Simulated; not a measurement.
# Tl: which structure is lowest, part 3 of 3

3 trial structures of Tl are relaxed, then compared.

DFT PBE, scalar-relativistic, plane waves, PAW.

## (11) The relaxation (candidate C)

The input, input.yaml:

```yaml
crystal:
  lattice:
    - [3.5086375776, 0.0, 0.0]
    - [-1.7543187888, 3.0385692748, 0.0]
    - [0.0, 0.0, 11.26560463]
  atoms:
    - { symbol: Tl, position: [0.0, 0.0, 0.0] }
    - { symbol: Tl, position: [0.33333333, 0.66666667, 0.25] }
    - { symbol: Tl, position: [0.0, 0.0, 0.5] }
    - { symbol: Tl, position: [0.66666667, 0.33333333, 0.75] }
basis:
  ecutwfc: 420
kpoints:
  mp_grid: { grid: [15, 15, 4] }
hamiltonian:
  xc: pbe
scf:
  occupations: { method: gaussian, width: 0.1 }
output:
  forces: true
  stress: true
  eigenvalues: true
relax:
  adjacent_minimum: "off"
  f_tol: 0.01
  max_steps: 80
  cell: { stress_tol: 0.05 }
```

Log:

```text
Warning: RAYON_NUM_THREADS=1 ignored (pool sized by the plan → 1); use --threads N
Engine: dft, x86_64-unknown-linux-gnu
Pseudopotentials: kind: paw
Pseudopotential: Tl, paw, valence charge 13, recommended cutoff 420 eV (normal), Tl.paw
Functional definition: PBE
  parameter kappa = 0.804
  parameter beta = 0.06672455060314922
  exchange = pbe_x(kappa = kappa, mu = beta*pi^2/3)
  correlation = pbe_c(beta = beta)
Crystal: 4 atoms, lattice volume = 120.105 Å³
Basis set: ecut = 420 eV, 2359 PW (Γ), exchange–correlation on 48×48×160 points (8 copies of the dense FFT grid, shifted against one another)
Bands: 32, of which v1, the nominal top of the filled ones, is band 26 counted from 1 (25 counted from 0)
Symmetry: 24 space group operations
Space group: P63/mmc (ITA 194), of the structure as read, at distance tolerance 4.9e-5 Å
k-points: 81 of 900
Non-local potential: Tl, projectors of the file, l = 0: 2, l = 1: 2, l = 2: 2, l = 3: 1
PAW form: soft (Blöchl's): semilocal exchange-correlation on the pseudo side does not see the compensation charge
PAW one-centre angular grid: Tl, 590 points (default); XC on 64 Gauss nodes
Initial density: superposition of atomic densities (neutral atoms: chi_scale 0, normalization atom), corrected by the library's trained network
Initial wavefunctions: pseudopotential atomic-orbital guess
Functional: x = pbe(κ = 0.804, μ = 0.2195149727645171), c = pbe(β = 0.06672455060314922)
SCF iter   1: F=—  HF=-45776.531139 eV  |F-HF|=—  |Δ(HF+E_count)|=         —  Δρ=7.85e-4  dr2=1.33e-3  ethr=1.77e-3  ⟨swp⟩=6.2  Hψ=11114  notcnv=0
preconditioner: auto → Kerker (q_TF=auto, 2.373 Å⁻¹)  [metal: Δε(μ)=0.006 eV  Ē_g=12.822 eV  σ=0.100 eV  W_gap=0.03  n_scr=38 (ndim 8)  ℏωp=24.4 eV  f_vac=0.000  D(μ)=1.87/eV (n_scr^D=6)]
SCF iter   2: F=—  HF=-45776.527913 eV  |F-HF|=—  |Δ(HF+E_count)|=   3.23e-3  Δρ=5.20e-4  dr2=6.57e-4  ethr=2.56e-6  ⟨swp⟩=2.1  Hψ=4560  notcnv=0  defer=2
SCF iter   3: F=—  HF=-45776.527889 eV  |F-HF|=—  |Δ(HF+E_count)|=   2.45e-5  Δρ=1.49e-4  dr2=8.75e-5  ethr=1.26e-6  ⟨swp⟩=1.9  Hψ=2627  notcnv=0  defer=2
SCF iter   4: F=—  HF=-45776.527865 eV  |F-HF|=—  |Δ(HF+E_count)|=   2.40e-5  Δρ=5.82e-5  dr2=4.56e-6  ethr=1.68e-7  ⟨swp⟩=2.0  Hψ=2829  notcnv=0  defer=2
SCF iter   5: F=—  HF=-45776.527865 eV  |F-HF|=—  |Δ(HF+E_count)|=   5.86e-7  Δρ=1.11e-5  dr2=2.73e-7  ethr=8.78e-9  ⟨swp⟩=2.2  Hψ=3336  notcnv=0  defer=2
SCF iter   6: F=-45776.527865 eV  HF=-45776.527865 eV  |F-HF|=1.10e-9  |Δ(HF+E_count)|=   2.34e-8  Δρ=4.28e-6  dr2=2.78e-8  ethr=1.92e-10  ⟨swp⟩=6.4  Hψ=9485  notcnv=0
SCF 1 converged in 6 iterations: F = -45776.527865 eV  dr2 = 2.78e-8
relax step   1: F+E_penalty+E_count = -45776.52786516 eV  Δ(F+E_penalty+E_count) = +0.000e0 eV  max|allowed force component| = 2.559e-17 eV/Å  Δτ_max = 0.0000 Å  P = +1.121 GPa  Ω = 120.105 Å³  (6 SCF iters, dr2 threshold 1.00e-7 eV, accepted)
Crystal: 4 atoms, lattice volume = 123.714 Å³
Basis set: ecut = 420 eV, 2409 PW (Γ), exchange–correlation on 48×48×160 points (8 copies of the dense FFT grid, shifted against one another)
Initial density: handed on by an earlier stage of this run
Initial wavefunctions: those handed on with the density
iter 1 solved again at ethr=1.13e-6 eV; its pass at ethr=3.10e-3 eV (dr2=5.86e-4 eV) is discarded
SCF iter   1: F=—  HF=-45776.542964 eV  |F-HF|=—  |Δ(HF+E_count)|=         —  Δρ=5.54e-4  dr2=5.69e-4  ethr=1.13e-6  ⟨swp⟩=2.3  Hψ=14485  notcnv=0
preconditioner: auto → Kerker (q_TF=auto, 2.361 Å⁻¹)  [metal: Δε(μ)=0.060 eV  Ē_g=12.750 eV  σ=0.100 eV  W_gap=0.33  n_scr=38 (ndim 8)  ℏωp=24.1 eV  f_vac=0.000  D(μ)=1.87/eV (n_scr^D=6)]
SCF iter   2: F=—  HF=-45776.542818 eV  |F-HF|=—  |Δ(HF+E_count)|=   1.46e-4  Δρ=3.28e-4  dr2=1.81e-4  ethr=1.09e-6  ⟨swp⟩=2.0  Hψ=4643  notcnv=0
SCF iter   3: F=—  HF=-45776.542772 eV  |F-HF|=—  |Δ(HF+E_count)|=   4.60e-5  Δρ=8.71e-5  dr2=1.02e-5  ethr=3.49e-7  ⟨swp⟩=3.0  Hψ=4733  notcnv=0
SCF iter   4: F=-45776.542773 eV  HF=-45776.542773 eV  |F-HF|=1.64e-7  |Δ(HF+E_count)|=   7.62e-7  Δρ=1.40e-5  dr2=2.07e-7  ethr=7.69e-10  ⟨swp⟩=3.3  Hψ=10432  notcnv=0
SCF 2 converged in 4 iterations: F = -45776.542773 eV  dr2 = 2.07e-7
relax step   2: F+E_penalty+E_count = -45776.54277274 eV  Δ(F+E_penalty+E_count) = -1.491e-2 eV  max|allowed force component| = 4.626e-18 eV/Å  Δτ_max = 0.0000 Å  P = +0.213 GPa  Ω = 123.714 Å³  energy of the carried Pulay correction = -9.716e-4 eV  (4 SCF iters, dr2 threshold 4.00e-7 eV, accepted)
Crystal: 4 atoms, lattice volume = 124.680 Å³
Basis set: ecut = 420 eV, 2421 PW (Γ), exchange–correlation on 48×48×160 points (8 copies of the dense FFT grid, shifted against one another)
iter 1 solved again at ethr=1.33e-7 eV; its pass at ethr=3.10e-3 eV (dr2=6.91e-5 eV) is discarded
SCF iter   1: F=—  HF=-45776.543978 eV  |F-HF|=—  |Δ(HF+E_count)|=         —  Δρ=1.66e-4  dr2=5.38e-5  ethr=1.33e-7  ⟨swp⟩=2.9  Hψ=14238  notcnv=0
preconditioner: auto → Kerker (q_TF=auto, 2.358 Å⁻¹)  [metal: Δε(μ)=0.036 eV  Ē_g=12.724 eV  σ=0.100 eV  W_gap=0.19  n_scr=38 (ndim 8)  ℏωp=24.0 eV  f_vac=0.000  D(μ)=1.81/eV (n_scr^D=4)]
SCF iter   2: F=—  HF=-45776.543959 eV  |F-HF|=—  |Δ(HF+E_count)|=   1.90e-5  Δρ=1.06e-4  dr2=2.15e-5  ethr=1.03e-7  ⟨swp⟩=2.0  Hψ=3889  notcnv=0
SCF iter   3: F=—  HF=-45776.543956 eV  |F-HF|=—  |Δ(HF+E_count)|=   3.03e-6  Δρ=2.72e-5  dr2=1.40e-6  ethr=4.14e-8  ⟨swp⟩=2.2  Hψ=4704  notcnv=0
SCF iter   4: F=-45776.543956 eV  HF=-45776.543956 eV  |F-HF|=4.13e-9  |Δ(HF+E_count)|=   8.61e-8  Δρ=4.99e-6  dr2=3.80e-8  ethr=7.69e-10  ⟨swp⟩=5.2  Hψ=11036  notcnv=0
SCF 3 converged in 4 iterations: F = -45776.543956 eV  dr2 = 3.80e-8
relax step   3: F+E_penalty+E_count = -45776.54395605 eV  Δ(F+E_penalty+E_count) = -1.183e-3 eV  max|allowed force component| = 2.371e-17 eV/Å  Δτ_max = 0.0000 Å  P = -0.007 GPa  Ω = 124.680 Å³  energy of the carried Pulay correction = -1.223e-3 eV  (4 SCF iters, dr2 threshold 4.00e-7 eV, accepted)
Crystal: 4 atoms, lattice volume = 124.691 Å³
iter 1 solved again at ethr=3.51e-7 eV; its pass at ethr=3.10e-3 eV (dr2=1.82e-4 eV) is discarded
SCF iter   1: F=—  HF=-45776.544431 eV  |F-HF|=—  |Δ(HF+E_count)|=         —  Δρ=1.03e-4  dr2=2.16e-5  ethr=3.51e-7  ⟨swp⟩=3.0  Hψ=14227  notcnv=0
preconditioner: auto → Kerker (q_TF=auto, 2.358 Å⁻¹)  [metal: Δε(μ)=0.016 eV  Ē_g=12.728 eV  σ=0.100 eV  W_gap=0.09  n_scr=38 (ndim 8)  ℏωp=24.0 eV  f_vac=0.000  D(μ)=1.74/eV (n_scr^D=4)]
SCF iter   2: F=—  HF=-45776.544419 eV  |F-HF|=—  |Δ(HF+E_count)|=   1.22e-5  Δρ=7.42e-5  dr2=1.17e-5  ethr=4.16e-8  ⟨swp⟩=1.0  Hψ=2592  notcnv=0
SCF iter   3: F=—  HF=-45776.544418 eV  |F-HF|=—  |Δ(HF+E_count)|=   8.81e-7  Δρ=7.94e-6  dr2=6.29e-8  ethr=2.25e-8  ⟨swp⟩=2.7  Hψ=4064  notcnv=0
SCF iter   4: F=-45776.544418 eV  HF=-45776.544418 eV  |F-HF|=4.02e-9  |Δ(HF+E_count)|=   4.70e-8  Δρ=1.90e-6  dr2=2.64e-9  ethr=8.02e-11  ⟨swp⟩=4.7  Hψ=9810  notcnv=0
SCF 4 converged in 4 iterations: F = -45776.544418 eV  dr2 = 2.64e-9
relax step   4: F+E_penalty+E_count = -45776.54441786 eV  Δ(F+E_penalty+E_count) = -4.618e-4 eV  max|allowed force component| = 3.180e-18 eV/Å  Δτ_max = 0.0000 Å  P = -0.014 GPa  Ω = 124.691 Å³  energy of the carried Pulay correction = -1.225e-3 eV  (4 SCF iters, dr2 threshold 4.17e-8 eV, accepted)
Crystal: 4 atoms, lattice volume = 124.624 Å³
iter 1 solved again at ethr=1.19e-7 eV; its pass at ethr=3.10e-3 eV (dr2=6.19e-5 eV) is discarded
SCF iter   1: F=—  HF=-45776.544511 eV  |F-HF|=—  |Δ(HF+E_count)|=         —  Δρ=6.38e-5  dr2=8.39e-6  ethr=1.19e-7  ⟨swp⟩=3.1  Hψ=14127  notcnv=0
preconditioner: auto → Kerker (q_TF=auto, 2.358 Å⁻¹)  [metal: Δε(μ)=0.018 eV  Ē_g=12.734 eV  σ=0.100 eV  W_gap=0.10  n_scr=38 (ndim 8)  ℏωp=24.0 eV  f_vac=0.000  D(μ)=1.71/eV (n_scr^D=4)]
SCF iter   2: F=—  HF=-45776.544500 eV  |F-HF|=—  |Δ(HF+E_count)|=   1.13e-5  Δρ=4.57e-5  dr2=4.47e-6  ethr=1.61e-8  ⟨swp⟩=1.0  Hψ=2592  notcnv=0
SCF iter   3: F=—  HF=-45776.544500 eV  |F-HF|=—  |Δ(HF+E_count)|=   2.98e-7  Δρ=4.88e-6  dr2=1.64e-8  ethr=8.60e-9  ⟨swp⟩=2.8  Hψ=4642  notcnv=0
SCF iter   4: F=—  HF=-45776.544500 eV  |F-HF|=—  |Δ(HF+E_count)|=   1.44e-8  Δρ=1.80e-6  dr2=1.91e-9  ethr=3.16e-11  ⟨swp⟩=2.7  Hψ=4654  notcnv=0
SCF iter   5: F=—  HF=-45776.544500 eV  |F-HF|=—  |Δ(HF+E_count)|=   3.20e-9  Δρ=2.66e-7  dr2=8.43e-11  ethr=3.68e-12  ⟨swp⟩=3.0  Hψ=4803  notcnv=0
SCF iter   6: F=-45776.544500 eV  HF=-45776.544500 eV  |F-HF|=7.28e-12  |Δ(HF+E_count)|=  6.55e-11  Δρ=5.21e-8  dr2=5.43e-12  ethr=1.00e-12  ⟨swp⟩=4.0  Hψ=7658  notcnv=0
SCF 5 converged in 6 iterations: F = -45776.544500 eV  dr2 = 5.43e-12
relax step   5: F+E_penalty+E_count = -45776.54450003 eV  Δ(F+E_penalty+E_count) = -8.218e-5 eV  max|allowed force component| = 2.602e-18 eV/Å  Δτ_max = 0.0000 Å  P = -0.001 GPa  Ω = 124.624 Å³  energy of the carried Pulay correction = -1.207e-3 eV  (6 SCF iters, accepted)
Initial wavefunctions: pseudopotential atomic-orbital guess (no wavefunctions were taken with the density)
iter 1 solved again at ethr=1.96e-8 eV; its pass at ethr=3.10e-3 eV (dr2=1.02e-5 eV) is discarded
SCF iter   1: F=—  HF=-45776.545687 eV  |F-HF|=—  |Δ(HF+E_count)|=         —  Δρ=7.02e-5  dr2=1.12e-6  ethr=1.96e-8  ⟨swp⟩=3.1  Hψ=18291  notcnv=0
preconditioner: auto → Kerker (q_TF=auto, 2.358 Å⁻¹)  [metal: Δε(μ)=0.019 eV  Ē_g=12.734 eV  σ=0.100 eV  W_gap=0.11  n_scr=38 (ndim 8)  ℏωp=24.0 eV  f_vac=0.000  D(μ)=1.71/eV (n_scr^D=4)]
SCF iter   2: F=—  HF=-45776.545683 eV  |F-HF|=—  |Δ(HF+E_count)|=   4.76e-6  Δρ=3.58e-5  dr2=2.29e-7  ethr=2.14e-9  ⟨swp⟩=2.1  Hψ=4156  notcnv=0
SCF iter   3: F=—  HF=-45776.545684 eV  |F-HF|=—  |Δ(HF+E_count)|=   1.75e-6  Δρ=6.11e-6  dr2=1.09e-8  ethr=4.39e-10  ⟨swp⟩=2.0  Hψ=4701  notcnv=0
SCF iter   4: F=—  HF=-45776.545684 eV  |F-HF|=—  |Δ(HF+E_count)|=   3.73e-8  Δρ=2.55e-7  dr2=9.99e-11  ethr=2.10e-11  ⟨swp⟩=2.7  Hψ=4738  notcnv=0
SCF iter   5: F=-45776.545684 eV  HF=-45776.545684 eV  |F-HF|=2.91e-11  |Δ(HF+E_count)|=  3.64e-11  Δρ=9.13e-8  dr2=6.27e-12  ethr=1.00e-12  ⟨swp⟩=4.4  Hψ=9730  notcnv=0
SCF 6 converged in 5 iterations: F = -45776.545684 eV  dr2 = 6.27e-12
relax step   6: F+E_penalty+E_count = -45776.54568436 eV  Δ(F+E_penalty+E_count) = -1.184e-3 eV  max|allowed force component| = 3.180e-18 eV/Å  Δτ_max = 0.0000 Å  P = -0.004 GPa  Ω = 124.624 Å³  stress off target by 1.52e-2 GPa  SCF on the basis re-selected at this cell (its energy is not comparable with the rows above)  (5 SCF iters)
basis re-selected at this cell: Δ(F+E_penalty+E_count) = -1.184e-3 eV, ΔP = -0.003 GPa vs the last step (what re-selecting the basis moved, of the pressure what is left beyond the Pulay correction that the steps carried, after the strain that the cell walked since its last selection, with what the two solves' SCF thresholds leave and, on support functions, any second-order correction that the steps lacked; it is no measure of the basis error at this ecutwfc). This SCF's stress stands 1.52e-2 GPa from its target on what of the cell is left free (relax.cell.stress_tol is 5.00e-2 GPa) and its largest allowed force component is 3.18e-18 eV/Å (relax.f_tol is 1.00e-2 eV/Å): within both
SCF converged after 5 iterations
Free energy (F): -45776.545684 eV
Harris-Foulkes:  -45776.545684 eV  (|F-HF|=2.91e-11)
Internal energy: -45776.537131 eV  (E = F + TS)
E sigma→0 (E₀):  -45776.541408 eV
Entropy (-TS):   -0.008553 eV (-2.138 meV/atom)
Fermi energy:    9.231269 eV
--- Per-component energies (eV) ---
  E_band       = -24.697528
  E_kinetic    = 1332.483479
  E_local      = -3695.860112  (includes V_loc(G=0)·N_el)
  E_nonlocal   = 1268.518363
  E_hartree    = 1363.895849
  E_xc         = -921.909181
  E_vxc        = -567.128648  (∫ρ·V_xc dr)
  E_paw        = -40656.308510  (= ΣΔE_a)
  E_vpaw       = -1090.502456  (= ΣTr[D̂ρ^β])
  E_aug_tail   = 0.000132  (compensation charges beyond the density's cutoff)
  E_ewald      = -4467.357151
  E_smearing   = -0.008553  (= −TS)
  E_closure    = 0.000000  (closes the sum)
  Σ components = -45776.545684   (vs F -45776.545684, Δ=0.00e0)
--- Forces (eV/Å), atoms counted from 1 ---
  atom   1  Tl    -0.00000000     0.00000000    -0.00000000
  atom   2  Tl    -0.00000000    -0.00000000    -0.00000000
  atom   3  Tl    -0.00000000     0.00000000     0.00000000
  atom   4  Tl     0.00000000     0.00000000     0.00000000
  max |Σ_I F_I| component: 1.16e-18 eV/Å
--- Stress (GPa, compression-positive) ---
        0.000941      -0.000000       0.000000
       -0.000000       0.000941      -0.000000
        0.000000      -0.000000      -0.015213
  P = ⅓ Tr σ = -0.0044 GPa (-0.044 kbar)
--- Band table (eV; the first three rows and the last of 81) ---
  k-point 0: bands = ["-2.4193", "-2.3414", "-2.3274", "-2.2825", "-2.2785", "-2.2785", "-2.2647", "-2.2647", "-2.2276", "-2.2276", "-2.2176", "-2.2176", "-2.0959", "-2.0959", "-1.9992", "-1.9992", "-1.9717", "-1.9717", "-1.8673", "-1.8673", "-0.2432", "1.0097", "1.0240", "3.8624", "6.6557", "11.9666", "11.9765", "16.9566", "16.9566", "17.8121", "17.8121", "17.8188"]
  k-point 1: bands = ["-2.4122", "-2.3653", "-2.3080", "-2.2843", "-2.2723", "-2.2723", "-2.2602", "-2.2602", "-2.2347", "-2.2347", "-2.2259", "-2.2259", "-2.0845", "-2.0845", "-2.0260", "-2.0260", "-1.9416", "-1.9416", "-1.8771", "-1.8771", "-0.1664", "0.4611", "1.7241", "3.4010", "7.2732", "10.1912", "13.8802", "17.0181", "17.0181", "17.4731", "17.4731", "17.7402"]
  k-point 2: bands = ["-2.3928", "-2.3928", "-2.2917", "-2.2917", "-2.2583", "-2.2583", "-2.2583", "-2.2583", "-2.2406", "-2.2406", "-2.2406", "-2.2406", "-2.0583", "-2.0583", "-2.0583", "-2.0583", "-1.9041", "-1.9041", "-1.9041", "-1.9041", "0.0667", "0.0667", "2.5527", "2.5527", "8.5885", "8.5885", "15.8588", "15.8588", "17.1966", "17.1966", "17.1966", "17.1966"]
  k-point 80: bands = ["-2.4081", "-2.4081", "-2.3121", "-2.3121", "-2.1975", "-2.1975", "-2.1935", "-2.1935", "-2.1226", "-2.1226", "-2.1103", "-2.1103", "-2.0421", "-2.0421", "-2.0144", "-2.0144", "-1.8942", "-1.8942", "-1.8628", "-1.8628", "4.8757", "4.8757", "4.8978", "4.8978", "8.3231", "8.3231", "9.3538", "9.3538", "10.0707", "10.0707", "10.2891", "10.2891"]
--- Relaxed structure (5 steps of the walk, 5 accepted, 1 SCFs on fresh bases) ---
  F+E_penalty+E_count = -45776.54568436 eV   max|allowed force component| = 3.180e-18 eV/Å   (the final SCF, on the basis selected at the relaxed cell)
  cell:  # Å, volume = 124.6245 Å³
    - [3.525975085695978, -3.423983149483747e-35, 0.0]
    - [-1.762987542847989, 3.0535839973237304, 0.0]
    - [0.0, 0.0, 11.57481866143706]
  atoms:
    - { symbol: Tl, position: [-1.0810531556651713e-33, 2.5353115498615136e-34, -5.698554753284277e-36] }
    - { symbol: Tl, position: [0.3333333333333333, 0.6666666666666666, 0.25] }
    - { symbol: Tl, position: [-1.085477381208364e-33, 2.4296735686172846e-34, 0.5] }
    - { symbol: Tl, position: [0.6666666666666666, 0.3333333333333333, 0.7500000000000001] }
```

Run time: 3.1 min. Hardware: 1 thread of an x86-64 CPU, shared host; peak memory 0.64 GiB.

The steps of the relaxation:

```csv
step,E - E(step 1) (eV/cell),largest force component (eV/Å),pressure (GPa),volume (Å³)
1,0.0000,0.0000,1.12,120.11
2,-0.0149,0.0000,0.21,123.71
3,-0.0161,0.0000,-0.01,124.68
4,-0.0166,0.0000,-0.01,124.69
5,-0.0166,0.0000,0.00,124.62
6,-0.0178,0.0000,0.00,124.62
```

Step 1 is the start. Step 6 repeats the geometry before it on a plane-wave basis chosen anew for that cell, so its energy need not be comparable with the rows above.

|  | before | after | change |
| --- | --- | --- | --- |
| a (Å) | 3.509 | 3.526 | +0.5 % |
| b (Å) | 3.509 | 3.526 | +0.5 % |
| c (Å) | 11.266 | 11.575 | +2.7 % |
| volume (Å³/atom) | 30.03 | 31.16 | +3.8 % |
| shortest distance (Å) | 3.469 | 3.526 | +1.6 % |
| space group (0.01 Å) | P6_3/mmc | P6_3/mmc | same |

The run keeps the 24 symmetry operations of the start, so it could not have lowered the symmetry.

## (12) Ranking

What follows sums up all 3 parts.

```
candidate                                                                start  space group at the end  atoms  volume (Å³/atom)  energy above the lowest (meV/atom)  gap on the mesh (eV)
        B              structure reported for this formula (P6_3/mmc, No. 194)                P6_3/mmc      2             31.44                                 0.0                  0.00
        A                 structure reported for this formula (Im-3m, No. 229)                   Im-3m      1             31.43                                 6.5                  0.00
        C  structure listed in a database for this formula (P6_3/mmc, No. 194)                P6_3/mmc      4             31.16                                17.3                  0.00
```

What this shows: The lowest is B, in P6_3/mmc; A follows 7 meV/atom higher. Other structures, not tried here, may lie lower. The runs treat Tl without spin-orbit coupling.
